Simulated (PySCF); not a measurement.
# SiH3Br: core binding energies at several levels of theory

How much do the core binding energies of SiH3Br (`[SiH3]Br`) depend on the level of theory, and what does each level cost?

Programs: PySCF 2.14.0, with density-fitted response routines of our own. Each step states its level of theory. These are calculated values for one molecule in the gas phase, unless marked as measured. Atoms count from 0, in the outputs and in this text.

**Measured values to compare with.**

From Jolly, Perry, The calculation of atomic charges by an electronegativity equalization procedure, LBL-2565 (Inorg. Chem. 1974, 13, 2686), for the gas: Si2p binding energy of Si0 107.94 eV.

The results are compared with them further down.

## Step 1: Starting geometry

5 atoms, charge 0, multiplicity 1; geometry from: GFN2-xTB. The atoms were then displaced at random by about 0.01 Å, so the start is not that level's minimum.

Bonds of the start (Å): Si0–Br1 2.18, Si0–H2 1.45, Si0–H3 1.48, Si0–H4 1.46.

## Step 2: Optimising the geometry at PBE0-D3(BJ)/def2-SVP

The job: settings as JSON, then the geometry in Å.

```
{"job": {"xc": "PBE0", "basis": "def2-SVP", "d3": "d3bj", "grid": 1, "shake": 0.01, "kind": "geom"}, "charge": 0, "multiplicity": 1}
Si    -0.184700    -0.017890    -0.008660
Br     1.995880    -0.083940     0.082580
H     -0.698150    -0.612790     1.206200
H     -0.502320     1.422670    -0.101250
H     -0.577150    -0.742020    -1.216760
```

On the command line:

```console
OMP_NUM_THREADS=1 python probes_run.py task.json out
```

One launch serves the whole session: the jobs run in the order shown.

Standard output:

```text
step   0  E = -2864.65498072  max force = 0.017567
step   1  E = -2864.65740409  max force = 0.001935
step   2  E = -2864.65744966  max force = 0.000400
step   3  E = -2864.65745099  max force = 0.000120
optimisation converged
```

Wall time 8.1 s (1 thread of Arm Neoverse N1, shared host); peak memory 0.29 GiB.

The steps of the relaxation:

```csv
step,energy from step 0 (eV),largest force component (eV/Å)
0,0.0000,0.9033
1,-0.0659,0.0995
2,-0.0672,0.0206
3,-0.0672,0.0062
```

Distances of close pairs at the start and the end, largest changes first:

```csv
bond,before (Å),after (Å),change (Å)
Si0–H2,1.447,1.489,+0.042
Si0–Br1,2.183,2.225,+0.042
Si0–H4,1.462,1.489,+0.027
Si0–H3,1.478,1.489,+0.011
```

The next job starts from the end point, and lists it.

```csv
at the end point,value
point group (found at 0.08 Å tolerance),C3v
"rotational constants (GHz, main isotopes)","83.993, 4.265, 4.265"
dipole moment (D),1.38
```

## Step 3: Core-electron binding energies: SCAN, X2C

The job: settings as JSON, then the geometry in Å.

```
{"job": {"kind": "xps"}, "charge": 0, "multiplicity": 1}
Si     0.418228     0.121748     0.078749
Br     2.636609     0.005734     0.211322
H     -0.162981    -0.491583     1.304581
H      0.019095     1.552906    -0.020291
H     -0.026293    -0.622861    -1.131632
```

Method: delta-SCF UKS SCAN, pcX-2 on the ionised atom, pcseg-1 elsewhere, spin-free X2C.

Standard output:

```text
ground state, core basis on atom 0 (Si), 102 functions
  cycle   1  E = -2890.60361705  |g| = 2.07e-01
  cycle   2  E = -2890.59815823  |g| = 2.39e-01
  cycle   3  E = -2890.61511981  |g| = 3.13e-02
  cycle   4  E = -2890.61546783  |g| = 8.77e-03
  cycle   5  E = -2890.61549930  |g| = 1.40e-03
  cycle   6  E = -2890.61549734  |g| = 4.31e-04
  E(ground) = -2890.74907391 Eh
hole in Si 1s of atom 0
  cycle   1  E = -2821.64760567  |g| = 4.35e+00
  cycle   2  E = -2821.56466731  |g| = 2.21e+00
  cycle   3  E = -2822.14435032  |g| = 8.74e-01
  cycle   4  E = -2822.61444083  |g| = 3.59e-01
  cycle   5  E = -2822.70040680  |g| = 5.96e-02
  cycle   6  E = -2822.70228338  |g| = 1.99e-02
  cycle   7  E = -2822.70258127  |g| = 4.95e-03
  cycle   8  E = -2822.70259566  |g| = 1.50e-03
  cycle   9  E = -2822.70259833  |g| = 3.69e-04
  E(ion) = -2822.84186938 Eh   <S^2> = 0.7527   hole on atom = 1.000   binding energy = 1847.849 eV
hole in Si 2p of atom 0
  cycle   1  E = -2886.30664530  |g| = 1.23e+00
  cycle   2  E = -2886.01124373  |g| = 1.21e+00
  cycle   3  E = -2886.52102776  |g| = 3.77e-01
  cycle   4  E = -2886.62155956  |g| = 9.33e-02
  cycle   5  E = -2886.62736417  |g| = 1.39e-02
  cycle   6  E = -2886.62747995  |g| = 3.62e-03
  cycle   7  E = -2886.62748585  |g| = 9.77e-04
  cycle   8  E = -2886.62748841  |g| = 4.07e-04
  E(ion) = -2886.77028352 Eh   <S^2> = 0.7523   hole on atom = 1.002   binding energy = 108.268 eV
  2p3/2 = 108.003 eV   2p1/2 = 108.629 eV
```

It took 5 s on 1 thread of Arm Neoverse N1, shared host; peak memory 0.3 GiB.

The holes in one table. −ε is the ground-state orbital energy:

```csv
hole,stands for,environment,ΔSCF (eV; 2p as the shell's mean),−ε (eV),⟨S²⟩,measured (eV)
Si1s on Si0,Si0,"silicon bonded to Br, 3 H",1847.85,1794.5,0.753,–
Si2p on Si0,Si0,"silicon bonded to Br, 3 H",108.21,97.3,0.752,107.94
```

Measured: gas; Jolly, Perry, The calculation of atomic charges by an electronegativity equalization procedure, LBL-2565 (Inorg. Chem. 1974, 13, 2686).

With the spin-orbit splitting: Si0 2p3/2 108.00, 2p1/2 108.63 eV. The table gives each 2p level as the mean over the whole 2p shell (two parts 2p3/2, one part 2p1/2), which differs a little from the single hole in the log.

## Step 4: Core-electron binding energies: r2SCAN, X2C

Same as in step 3 but for these lines:

```diff
@@ -1,2 +1,2 @@
-{"job": {"kind": "xps"}, "charge": 0, "multiplicity": 1}
+{"job": {"kind": "xps", "xc": "r2SCAN"}, "charge": 0, "multiplicity": 1}
 Si     0.418228     0.121748     0.078749
```

With the program's defaults for keys left out, this is: delta-SCF UKS r2SCAN, pcX-2 on the ionised atom, pcseg-1 elsewhere, spin-free X2C.

Standard output:

```text
ground state, core basis on atom 0 (Si), 102 functions
  cycle   1  E = -2890.56163341  |g| = 2.11e-01
  cycle   2  E = -2890.55550350  |g| = 2.40e-01
  cycle   3  E = -2890.57244276  |g| = 3.27e-02
  cycle   4  E = -2890.57284562  |g| = 9.32e-03
  cycle   5  E = -2890.57286861  |g| = 1.46e-03
  cycle   6  E = -2890.57286840  |g| = 2.75e-04
  E(ground) = -2890.56061145 Eh
hole in Si 1s of atom 0
  cycle   1  E = -2821.60902668  |g| = 4.35e+00
  cycle   2  E = -2821.55103884  |g| = 2.17e+00
  cycle   3  E = -2822.11596802  |g| = 8.83e-01
  cycle   4  E = -2822.57424608  |g| = 3.87e-01
  cycle   5  E = -2822.67376150  |g| = 6.16e-02
  cycle   6  E = -2822.67587514  |g| = 2.01e-02
  cycle   7  E = -2822.67618660  |g| = 4.06e-03
  cycle   8  E = -2822.67619654  |g| = 5.72e-04
  cycle   9  E = -2822.67619838  |g| = 1.24e-04
  E(ion) = -2822.66475618 Eh   <S^2> = 0.7526   hole on atom = 1.000   binding energy = 1847.540 eV
hole in Si 2p of atom 0
  cycle   1  E = -2886.26759373  |g| = 1.22e+00
  cycle   2  E = -2885.98383648  |g| = 1.21e+00
  cycle   3  E = -2886.48422578  |g| = 3.81e-01
  cycle   4  E = -2886.58659219  |g| = 9.45e-02
  cycle   5  E = -2886.59235267  |g| = 1.65e-02
  cycle   6  E = -2886.59251771  |g| = 2.73e-03
  cycle   7  E = -2886.59252249  |g| = 9.92e-04
  cycle   8  E = -2886.59252234  |g| = 2.45e-04
  E(ion) = -2886.58059036 Eh   <S^2> = 0.7533   hole on atom = 1.002   binding energy = 108.302 eV
  2p3/2 = 108.020 eV   2p1/2 = 108.647 eV
```

Run time: 5 s. Hardware: 1 thread of Arm Neoverse N1, shared host; peak memory 0.3 GiB.

Binding energies by hole, beside the orbital energy of the ground state; the difference holds orbital relaxation and, for a density functional, its self-interaction error:

```csv
hole,stands for,environment,ΔSCF (eV; 2p as the shell's mean),−ε (eV),⟨S²⟩,measured (eV)
Si1s on Si0,Si0,"silicon bonded to Br, 3 H",1847.54,1796.2,0.753,–
Si2p on Si0,Si0,"silicon bonded to Br, 3 H",108.23,97.4,0.753,107.94
```

Measured: gas; Jolly, Perry, The calculation of atomic charges by an electronegativity equalization procedure, LBL-2565 (Inorg. Chem. 1974, 13, 2686).

With the spin-orbit splitting: Si0 2p3/2 108.02, 2p1/2 108.65 eV. The table gives each 2p level as the mean over the whole 2p shell (two parts 2p3/2, one part 2p1/2), which differs a little from the single hole in the log.

## Step 5: X-ray photoelectron lines: B3LYP, X2C

Same as in step 4 but for these lines:

```diff
@@ -1,2 +1,2 @@
-{"job": {"kind": "xps", "xc": "r2SCAN"}, "charge": 0, "multiplicity": 1}
+{"job": {"kind": "xps", "xc": "B3LYP"}, "charge": 0, "multiplicity": 1}
 Si     0.418228     0.121748     0.078749
```

With the program's defaults for keys left out, this is: delta-SCF UKS B3LYP, pcX-2 on the ionised atom, pcseg-1 elsewhere, spin-free X2C.

Standard output:

```text
ground state, core basis on atom 0 (Si), 102 functions
  cycle   1  E = -2890.65333608  |g| = 2.20e-01
  cycle   2  E = -2890.64890488  |g| = 2.49e-01
  cycle   3  E = -2890.66731771  |g| = 1.67e-02
  cycle   4  E = -2890.66741443  |g| = 5.90e-03
  cycle   5  E = -2890.66742537  |g| = 8.91e-04
  cycle   6  E = -2890.66742769  |g| = 2.06e-04
  E(ground) = -2890.67098476 Eh
hole in Si 1s of atom 0
  cycle   1  E = -2821.73683207  |g| = 4.39e+00
  cycle   2  E = -2821.86312749  |g| = 2.10e+00
  cycle   3  E = -2822.42958039  |g| = 7.61e-01
  cycle   4  E = -2822.74470382  |g| = 3.15e-01
  cycle   5  E = -2822.81031492  |g| = 4.17e-02
  cycle   6  E = -2822.81121911  |g| = 1.14e-02
  cycle   7  E = -2822.81130652  |g| = 2.12e-03
  cycle   8  E = -2822.81130925  |g| = 2.65e-04
  E(ion) = -2822.81486426 Eh   <S^2> = 0.7519   hole on atom = 1.000   binding energy = 1846.459 eV
hole in Si 2p of atom 0
  cycle   1  E = -2886.36601388  |g| = 1.22e+00
  cycle   2  E = -2886.21701394  |g| = 1.11e+00
  cycle   3  E = -2886.62923459  |g| = 2.95e-01
  cycle   4  E = -2886.68765469  |g| = 7.20e-02
  cycle   5  E = -2886.69094114  |g| = 1.03e-02
  cycle   6  E = -2886.69100379  |g| = 1.37e-03
  cycle   7  E = -2886.69100435  |g| = 5.92e-04
  cycle   8  E = -2886.69100400  |g| = 1.53e-04
  E(ion) = -2886.69461894 Eh   <S^2> = 0.7530   hole on atom = 1.002   binding energy = 108.202 eV
  2p3/2 = 107.931 eV   2p1/2 = 108.554 eV
```

Run time: 6.7 s. Hardware: 1 thread of Arm Neoverse N1, shared host; peak memory 0.35 GiB.

Binding energies by hole, beside the orbital energy of the ground state; the difference holds orbital relaxation and, for a density functional, its self-interaction error:

```csv
hole,stands for,environment,ΔSCF (eV; 2p as the shell's mean),−ε (eV),⟨S²⟩,measured (eV)
Si1s on Si0,Si0,"silicon bonded to Br, 3 H",1846.46,1804.1,0.752,–
Si2p on Si0,Si0,"silicon bonded to Br, 3 H",108.14,99.9,0.753,107.94
```

Measured: gas; Jolly, Perry, The calculation of atomic charges by an electronegativity equalization procedure, LBL-2565 (Inorg. Chem. 1974, 13, 2686).

With the spin-orbit splitting: Si0 2p3/2 107.93, 2p1/2 108.55 eV. The table gives each 2p level as the mean over the whole 2p shell (two parts 2p3/2, one part 2p1/2), which differs a little from the single hole in the log.

## Step 6: Core-electron binding energies: PBE0, X2C

Same as in step 5 but for these lines:

```diff
@@ -1,2 +1,2 @@
-{"job": {"kind": "xps", "xc": "B3LYP"}, "charge": 0, "multiplicity": 1}
+{"job": {"kind": "xps", "xc": "PBE0"}, "charge": 0, "multiplicity": 1}
 Si     0.418228     0.121748     0.078749
```

Method: delta-SCF UKS PBE0, pcX-2 on the ionised atom, pcseg-1 elsewhere, spin-free X2C.

Standard output:

```text
ground state, core basis on atom 0 (Si), 102 functions
  cycle   1  E = -2890.17020389  |g| = 2.08e-01
  cycle   2  E = -2890.16860453  |g| = 2.17e-01
  cycle   3  E = -2890.18267075  |g| = 1.38e-02
  cycle   4  E = -2890.18273346  |g| = 4.99e-03
  cycle   5  E = -2890.18274143  |g| = 5.84e-04
  cycle   6  E = -2890.18273999  |g| = 1.50e-04
  E(ground) = -2890.18553460 Eh
hole in Si 1s of atom 0
  cycle   1  E = -2821.28273567  |g| = 4.38e+00
  cycle   2  E = -2821.57064018  |g| = 1.95e+00
  cycle   3  E = -2822.07050856  |g| = 6.66e-01
  cycle   4  E = -2822.31132332  |g| = 2.60e-01
  cycle   5  E = -2822.35650544  |g| = 3.00e-02
  cycle   6  E = -2822.35697130  |g| = 7.32e-03
  cycle   7  E = -2822.35700461  |g| = 1.39e-03
  cycle   8  E = -2822.35700665  |g| = 2.56e-04
  E(ion) = -2822.35978884 Eh   <S^2> = 0.7520   hole on atom = 1.000   binding energy = 1845.633 eV
hole in Si 2p of atom 0
  cycle   1  E = -2885.89377604  |g| = 1.22e+00
  cycle   2  E = -2885.82784624  |g| = 1.01e+00
  cycle   3  E = -2886.16991744  |g| = 2.61e-01
  cycle   4  E = -2886.21558979  |g| = 5.96e-02
  cycle   5  E = -2886.21786457  |g| = 7.53e-03
  cycle   6  E = -2886.21789846  |g| = 1.08e-03
  cycle   7  E = -2886.21789939  |g| = 5.20e-04
  cycle   8  E = -2886.21789927  |g| = 1.92e-04
  E(ion) = -2886.22073339 Eh   <S^2> = 0.7538   hole on atom = 1.002   binding energy = 107.888 eV
  2p3/2 = 107.619 eV   2p1/2 = 108.239 eV
```

Run time: 6.5 s. Hardware: 1 thread of Arm Neoverse N1, shared host; peak memory 0.35 GiB.

The holes in one table. −ε is the ground-state orbital energy:

```csv
hole,stands for,environment,ΔSCF (eV; 2p as the shell's mean),−ε (eV),⟨S²⟩,measured (eV)
Si1s on Si0,Si0,"silicon bonded to Br, 3 H",1845.63,1807.8,0.752,–
Si2p on Si0,Si0,"silicon bonded to Br, 3 H",107.83,100.7,0.754,107.94
```

Measured: gas; Jolly, Perry, The calculation of atomic charges by an electronegativity equalization procedure, LBL-2565 (Inorg. Chem. 1974, 13, 2686).

With the spin-orbit splitting: Si0 2p3/2 107.62, 2p1/2 108.24 eV. The table gives each 2p level as the mean over the whole 2p shell (two parts 2p3/2, one part 2p1/2), which differs a little from the single hole in the log.

## Step 7: Core-electron binding energies: PBE, X2C

Same as in step 6 but for these lines:

```diff
@@ -1,2 +1,2 @@
-{"job": {"kind": "xps", "xc": "PBE0"}, "charge": 0, "multiplicity": 1}
+{"job": {"kind": "xps", "xc": "PBE"}, "charge": 0, "multiplicity": 1}
 Si     0.418228     0.121748     0.078749
```

Level: delta-SCF UKS PBE, pcX-2 on the ionised atom, pcseg-1 elsewhere, spin-free X2C.

Standard output:

```text
ground state, core basis on atom 0 (Si), 102 functions
  cycle   1  E = -2890.05862104  |g| = 2.11e-01
  cycle   2  E = -2890.04935383  |g| = 2.70e-01
  cycle   3  E = -2890.07032113  |g| = 3.98e-02
  cycle   4  E = -2890.07095128  |g| = 1.02e-02
  cycle   5  E = -2890.07099108  |g| = 2.24e-03
  cycle   6  E = -2890.07098800  |g| = 3.34e-04
  E(ground) = -2890.07487871 Eh
hole in Si 1s of atom 0
  cycle   1  E = -2821.20672413  |g| = 4.41e+00
  cycle   2  E = -2820.73272470  |g| = 2.49e+00
  cycle   3  E = -2821.47358199  |g| = 1.05e+00
  cycle   4  E = -2822.11926941  |g| = 5.03e-01
  cycle   5  E = -2822.28409426  |g| = 9.41e-02
  cycle   6  E = -2822.28839674  |g| = 3.77e-02
  cycle   7  E = -2822.28951638  |g| = 7.44e-03
  cycle   8  E = -2822.28955194  |g| = 1.28e-03
  cycle   9  E = -2822.28955379  |g| = 7.87e-05
  E(ion) = -2822.29342203 Eh   <S^2> = 0.7515   hole on atom = 1.000   binding energy = 1844.427 eV
hole in Si 2p of atom 0
  cycle   1  E = -2885.79307506  |g| = 1.23e+00
  cycle   2  E = -2885.26523886  |g| = 1.42e+00
  cycle   3  E = -2885.97066325  |g| = 4.43e-01
  cycle   4  E = -2886.10874126  |g| = 1.28e-01
  cycle   5  E = -2886.11936898  |g| = 2.52e-02
  cycle   6  E = -2886.11974392  |g| = 4.44e-03
  cycle   7  E = -2886.11976123  |g| = 1.33e-03
  cycle   8  E = -2886.11976234  |g| = 1.54e-04
  E(ion) = -2886.12369793 Eh   <S^2> = 0.7522   hole on atom = 1.002   binding energy = 107.517 eV
  2p3/2 = 107.233 eV   2p1/2 = 107.862 eV
```

It took 3.7 s on 1 thread of Arm Neoverse N1, shared host; peak memory 0.35 GiB.

Binding energies by hole, beside the orbital energy of the ground state; the difference holds orbital relaxation and, for a density functional, its self-interaction error:

```csv
hole,stands for,environment,ΔSCF (eV; 2p as the shell's mean),−ε (eV),⟨S²⟩,measured (eV)
Si1s on Si0,Si0,"silicon bonded to Br, 3 H",1844.43,1784.6,0.752,–
Si2p on Si0,Si0,"silicon bonded to Br, 3 H",107.44,95.1,0.752,107.94
```

Measured: gas; Jolly, Perry, The calculation of atomic charges by an electronegativity equalization procedure, LBL-2565 (Inorg. Chem. 1974, 13, 2686).

With the spin-orbit splitting: Si0 2p3/2 107.23, 2p1/2 107.86 eV. The table gives each 2p level as the mean over the whole 2p shell (two parts 2p3/2, one part 2p1/2), which differs a little from the single hole in the log.

## Step 8: Core-electron binding energies: TPSS, X2C

Same as in step 7 but for these lines:

```diff
@@ -1,2 +1,2 @@
-{"job": {"kind": "xps", "xc": "PBE"}, "charge": 0, "multiplicity": 1}
+{"job": {"kind": "xps", "xc": "TPSS"}, "charge": 0, "multiplicity": 1}
 Si     0.418228     0.121748     0.078749
```

Method: delta-SCF UKS TPSS, pcX-2 on the ionised atom, pcseg-1 elsewhere, spin-free X2C.

Standard output:

```text
ground state, core basis on atom 0 (Si), 102 functions
  cycle   1  E = -2890.53144815  |g| = 2.33e-01
  cycle   2  E = -2890.52375928  |g| = 2.59e-01
  cycle   3  E = -2890.54295999  |g| = 4.72e-02
  cycle   4  E = -2890.54377912  |g| = 1.24e-02
  cycle   5  E = -2890.54383977  |g| = 1.79e-03
  cycle   6  E = -2890.54383536  |g| = 4.30e-04
  E(ground) = -2890.54932400 Eh
hole in Si 1s of atom 0
  cycle   1  E = -2821.59524643  |g| = 4.40e+00
  cycle   2  E = -2821.34815219  |g| = 2.35e+00
  cycle   3  E = -2821.99151897  |g| = 9.67e-01
  cycle   4  E = -2822.53116646  |g| = 4.57e-01
  cycle   5  E = -2822.67022685  |g| = 7.63e-02
  cycle   6  E = -2822.67337089  |g| = 2.47e-02
  cycle   7  E = -2822.67382895  |g| = 5.12e-03
  cycle   8  E = -2822.67384820  |g| = 6.96e-04
  cycle   9  E = -2822.67384799  |g| = 1.21e-04
  E(ion) = -2822.67928027 Eh   <S^2> = 0.7518   hole on atom = 1.000   binding energy = 1846.838 eV
hole in Si 2p of atom 0
  cycle   1  E = -2886.25902971  |g| = 1.22e+00
  cycle   2  E = -2885.87252882  |g| = 1.30e+00
  cycle   3  E = -2886.45275863  |g| = 4.19e-01
  cycle   4  E = -2886.57802077  |g| = 1.03e-01
  cycle   5  E = -2886.58483357  |g| = 1.78e-02
  cycle   6  E = -2886.58502227  |g| = 2.54e-03
  cycle   7  E = -2886.58502628  |g| = 7.15e-04
  cycle   8  E = -2886.58502763  |g| = 2.01e-04
  E(ion) = -2886.59055877 Eh   <S^2> = 0.7527   hole on atom = 1.002   binding energy = 107.723 eV
  2p3/2 = 107.435 eV   2p1/2 = 108.064 eV
```

Wall time 5.4 s (1 thread of Arm Neoverse N1, shared host); peak memory 0.35 GiB.

The holes in one table. −ε is the ground-state orbital energy:

```csv
hole,stands for,environment,ΔSCF (eV; 2p as the shell's mean),−ε (eV),⟨S²⟩,measured (eV)
Si1s on Si0,Si0,"silicon bonded to Br, 3 H",1846.84,1792.0,0.752,–
Si2p on Si0,Si0,"silicon bonded to Br, 3 H",107.65,95.8,0.753,107.94
```

Measured: gas; Jolly, Perry, The calculation of atomic charges by an electronegativity equalization procedure, LBL-2565 (Inorg. Chem. 1974, 13, 2686).

With the spin-orbit splitting: Si0 2p3/2 107.44, 2p1/2 108.06 eV. The table gives each 2p level as the mean over the whole 2p shell (two parts 2p3/2, one part 2p1/2), which differs a little from the single hole in the log.

## Step 9: X-ray photoelectron lines: HF, X2C

Same as in step 8 but for these lines:

```diff
@@ -1,2 +1,2 @@
-{"job": {"kind": "xps", "xc": "TPSS"}, "charge": 0, "multiplicity": 1}
+{"job": {"kind": "xps", "xc": "HF"}, "charge": 0, "multiplicity": 1}
 Si     0.418228     0.121748     0.078749
```

Method: delta-SCF UKS HF, pcX-2 on the ionised atom, pcseg-1 elsewhere, spin-free X2C.

Standard output:

```text
ground state, core basis on atom 0 (Si), 102 functions
  cycle   1  E = -2888.19176968  |g| = 2.85e-01
  cycle   2  E = -2888.22128728  |g| = 1.11e-01
  cycle   3  E = -2888.22518195  |g| = 2.50e-02
  cycle   4  E = -2888.22550075  |g| = 3.48e-03
  cycle   5  E = -2888.22550766  |g| = 7.09e-04
  cycle   6  E = -2888.22550805  |g| = 1.73e-04
  E(ground) = -2888.22550805 Eh
hole in Si 1s of atom 0
  cycle   1  E = -2819.23277567  |g| = 4.31e+00
  cycle   2  E = -2820.15297646  |g| = 1.03e+00
  cycle   3  E = -2820.27392084  |g| = 1.21e-01
  cycle   4  E = -2820.28007689  |g| = 3.35e-02
  cycle   5  E = -2820.28075436  |g| = 5.83e-03
  cycle   6  E = -2820.28081629  |g| = 2.74e-03
  cycle   7  E = -2820.28083856  |g| = 1.28e-03
  cycle   8  E = -2820.28084470  |g| = 5.62e-04
  cycle   9  E = -2820.28084594  |g| = 1.66e-04
  E(ion) = -2820.28084594 Eh   <S^2> = 0.7557   hole on atom = 1.000   binding energy = 1848.868 eV
hole in Si 2p of atom 0
  cycle   1  E = -2883.94722918  |g| = 1.20e+00
  cycle   2  E = -2884.21766483  |g| = 4.27e-01
  cycle   3  E = -2884.26266392  |g| = 4.89e-02
  cycle   4  E = -2884.26412410  |g| = 1.74e-02
  cycle   5  E = -2884.26442762  |g| = 7.18e-03
  cycle   6  E = -2884.26458161  |g| = 4.70e-03
  cycle   7  E = -2884.26461407  |g| = 3.03e-03
  cycle   8  E = -2884.26463445  |g| = 9.79e-04
  cycle   9  E = -2884.26463786  |g| = 2.91e-04
  E(ion) = -2884.26463786 Eh   <S^2> = 0.7679   hole on atom = 1.002   binding energy = 107.781 eV
  2p3/2 = 107.562 eV   2p1/2 = 108.156 eV
```

Run time: 4.2 s. Hardware: 1 thread of Arm Neoverse N1, shared host; peak memory 0.35 GiB.

The holes in one table. −ε is the ground-state orbital energy:

```csv
hole,stands for,environment,ΔSCF (eV; 2p as the shell's mean),−ε (eV),⟨S²⟩,measured (eV)
Si1s on Si0,Si0,"silicon bonded to Br, 3 H",1848.87,1877.4,0.756,–
Si2p on Si0,Si0,"silicon bonded to Br, 3 H",107.76,116.4,0.768,107.94
```

Measured: gas; Jolly, Perry, The calculation of atomic charges by an electronegativity equalization procedure, LBL-2565 (Inorg. Chem. 1974, 13, 2686).

With the spin-orbit splitting: Si0 2p3/2 107.56, 2p1/2 108.16 eV. The table gives each 2p level as the mean over the whole 2p shell (two parts 2p3/2, one part 2p1/2), which differs a little from the single hole in the log.

[end of part 1 of 2]
